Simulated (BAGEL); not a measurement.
**PbO (SMILES [O][Pb]): a chain of runs**

We compute an optimisation with harmonic vibrations (HF/x2c-TZVPall), then the excited states (CIS/x2c-TZVPall) of PbO. 

Program for the calculation: BAGEL 1.2.2.

5 further runs of the same task are left out: 5 set aside as unsound or not needed.

**The experiment to reproduce.**

From Huber and Herzberg, Constants of Diatomic Molecules, for the gas: bond length 1.92181 Å; harmonic wavenumber 721 cm⁻¹.

How close the calculation comes is told below.

**1. The molecule**

PbO: 2 atoms, total charge 0, spin state singlet. SMILES: `[O][Pb]`. All atoms were displaced at random from a relaxed shape. The run starts from this shape.

Bond lengths: O1–Pb2 2.004 Å.

**2. An optimisation with harmonic vibrations at HF/x2c-TZVPall (density fitting with AutoAux) (run 1)**

hf.json

```json
{ "bagel" : [

{
  "title" : "molecule",
  "basis" : "x2c-tzvpall.json",
  "df_basis" : "x2c-tzvpall-autoaux.json",
  "angstrom" : "true",
  "geometry" : [
    { "atom" : "O", "xyz" : [   -0.051002,    0.003100,   -0.088625 ] },
    { "atom" : "Pb", "xyz" : [   -0.010721,   -0.009916,    1.915303 ] }
  ]
},
{
  "title" : "optimize",
  "internal" : "false",
  "maxiter" : 40,
  "method" : [
    { "title" : "hf" }
  ]
},
{
  "title" : "hessian",
  "method" : [
    { "title" : "hf" }
  ]
}

]}
```

The basis set x2c-TZVPall is read from a file made from the Basis Set Exchange's data (not shown).

Started as:

```
BAGEL_NUM_THREADS=1 BAGEL hf.json > hf.out
```

What it wrote:

```text
* using 1 threads per process

  ===============================================================
  ===============================================================

  *** Geometry ***

  { "atom" : "O", "xyz" : [     -0.096380,      0.005858,     -0.167477 ] },
  { "atom" : "Pb", "xyz" : [     -0.020260,     -0.018739,      3.619398 ] },

  Number of auxiliary basis functions:      803

  Since a DF basis is specified, we compute 2- and 3-index integrals:
    o Being stored without compression. Storage requirement is 0.083 GB

  Number of basis functions:      114
  Number of electrons      :       90

    * METHOD: MOLECULE                             1.38

    * Use approximate Hessian for optimization

  *** RHF ***

  === Nuclear Repulsion ===
   173.1912635128

      * DIIS with orbital gradients will be used.

[... 6 lines left out ...]
    * SCF iteration converged.
[... 1 line left out ...]
    * Permanent dipole moment:
[... 14 lines left out ...]
  === Convergence status ===
[... 1 line left out ...]
                         Maximum     Tolerance   Converged?
[... 35 lines left out ...]
  ++ Mass Weighted Hessian ++
[... 11 lines left out ...]
  ++ Symmetrized Mass Weighted Hessian ++
[... 11 lines left out ...]
 Mass Weighted Hessian Eigenvalues
[... 2 lines left out ...]
  ++ Mass Weighted Hessian Eigenvectors ++
[... 9 lines left out ...]
    * Vibrational frequencies, IR intensities, and corresponding cartesian eigenvectors

                                    0                   1                   2                   3                   4                   5
      Freq (cm-1)                0.00                0.00                0.00                0.00                0.00             1201.28

 IR Int. (km/mol)                0.00                0.00                0.00                0.00                0.00              115.15
[... 7 lines of this table left out ...]
                5            -0.00000             0.00032             0.02126             0.06201            -0.01352             0.01860

    * METHOD: HESSIAN                            185.66

  ===============================================================
```

Wall time 5 min (1 thread of Intel Xeon Platinum 8259CL at 2.50GHz (Skylake/Cascade Lake), shared host); peak memory 0.71 GiB.

**3. The excited states at CIS/x2c-TZVPall (density fitting with AutoAux) (run 2)**

input.json

```json
{ "bagel" : [

{
  "title" : "molecule",
  "basis" : "x2c-tzvpall.json",
  "df_basis" : "x2c-tzvpall-autoaux.json",
  "angstrom" : true,
  "geometry" : [
    { "atom" : "O", "xyz" : [      -0.046727,       0.001719,       0.124017 ] },
    { "atom" : "Pb", "xyz" : [      -0.011138,      -0.009781,       1.894558 ] }
  ]
},

{
  "title" : "hf"
},

{
  "title" : "cis",
  "nstate" : 4
}

]}
```

The basis set x2c-TZVPall is read from a file made from the Basis Set Exchange's data (not shown).

Started as:

```
BAGEL_NUM_THREADS=1 BAGEL input.json > input.out
```

What it wrote:

```text
* using 1 threads per process

  ===============================================================
  ===============================================================

  *** Geometry ***

  { "atom" : "O", "xyz" : [     -0.088301,      0.003248,      0.234358 ] },
  { "atom" : "Pb", "xyz" : [     -0.021048,     -0.018483,      3.580196 ] },

  Number of auxiliary basis functions:      803

  Since a DF basis is specified, we compute 2- and 3-index integrals:
    o Being stored without compression. Storage requirement is 0.083 GB

  Number of basis functions:      114
  Number of electrons      :       90

    * METHOD: MOLECULE                             1.52

  *** RHF ***

  === Nuclear Repulsion ===
   196.0207784618

      * DIIS with orbital gradients will be used.

  === RHF iteration (x2c-tzvpall.json) ===
      0     -18753.53162757          0.02679761           0.47
      1     -18751.76736464          0.05981412           0.45
      2     -18753.99737019          0.00269088           0.47
      3     -18754.00551970          0.00118616           0.45
      4     -18754.00668068          0.00029000           0.45
      5     -18754.00686751          0.00010357           0.45
[... 6 lines of this table left out ...]
     12     -18754.00688838          0.00000002           0.45
     13     -18754.00688838          0.00000001           0.47
    * SCF iteration converged.

    * Permanent dipole moment:
           (   -0.037594,     0.012148,    -1.870291) a.u.

    * METHOD: HF                                   8.85

  === CIS iteration ===

        0     0     0.17619149     0.00262993      0.28
        0     1     0.17619149     0.00262993      0.00
        0     2     0.19474267     0.00158938      0.00
        0     3     0.26117451     0.00354635      0.00

        1     0     0.15671173     0.00130183      0.28
[... 36 lines of this table left out ...]
        8     2     0.17233691     0.00000025      0.00
        8     3     0.17847129     0.00000030      0.00

    * CIS converged

    * Permanent dipole moment: Transition 0 -> 0
           (    0.246901,    -0.865701,    -0.010586) a.u.

    * Permanent dipole moment: Transition 0 -> 1
           (   -0.865577,    -0.247058,     0.015794) a.u.

    * Permanent dipole moment: Transition 0 -> 2
           (    0.000000,    -0.000000,     0.000000) a.u.

    * Permanent dipole moment: Transition 0 -> 3
           (    0.000000,     0.000000,     0.000000) a.u.

    * METHOD: CIS                                  3.58

  ===============================================================
```

Run time: 14 s. Hardware: 1 thread of Intel Xeon Platinum 8259CL at 2.50GHz (Skylake/Cascade Lake), shared host; peak memory 0.36 GiB.

The roots found:

```csv
excited state,energy (eV),strength
1,4.119,0.1636
2,4.119,0.1636
3,4.690,0.0000
4,4.856,0.0000
```

**4. Results**

| quantity | value |
| --- | --- |
| run 1, HF/x2c-TZVPall: total energy at the end | -18754.00689 Eh |
| run 1, HF/x2c-TZVPall: bond length | 1.771 Å |
| run 1, HF/x2c-TZVPall: harmonic wavenumber | 1201 cm⁻¹ |
| run 1, HF/x2c-TZVPall: zero-point energy | 7.2 kJ/mol |
| run 2, CIS/x2c-TZVPall: ground-state or mean-field energy | -18754.00689 Eh |
| run 2, CIS/x2c-TZVPall: lowest excitation energy | 4.12 eV |

**Reading.** The one mode (run 1, HF/x2c-TZVPall) is real, so the shape is a minimum at this level. The basis (run 1, HF/x2c-TZVPall) was made for a relativistic Hamiltonian, but the run is non-relativistic. At HF/x2c-TZVPall: Experiment gives 1.922 Å for the bond length (Huber and Herzberg, Constants of Diatomic Molecules), so the computed value is 0.151 Å (8 %) too low. At HF/x2c-TZVPall: The measured harmonic wavenumber is 721 cm⁻¹ (Huber and Herzberg, Constants of Diatomic Molecules); the computed value is 480 cm⁻¹ (67 %) too high. The brightest of the 4 transitions from the ground state lies at 4.12 eV (301 nm, f = 0.327, degenerate roots summed). The basis (run 2, CIS/x2c-TZVPall) was made for a relativistic Hamiltonian, but the run is non-relativistic.
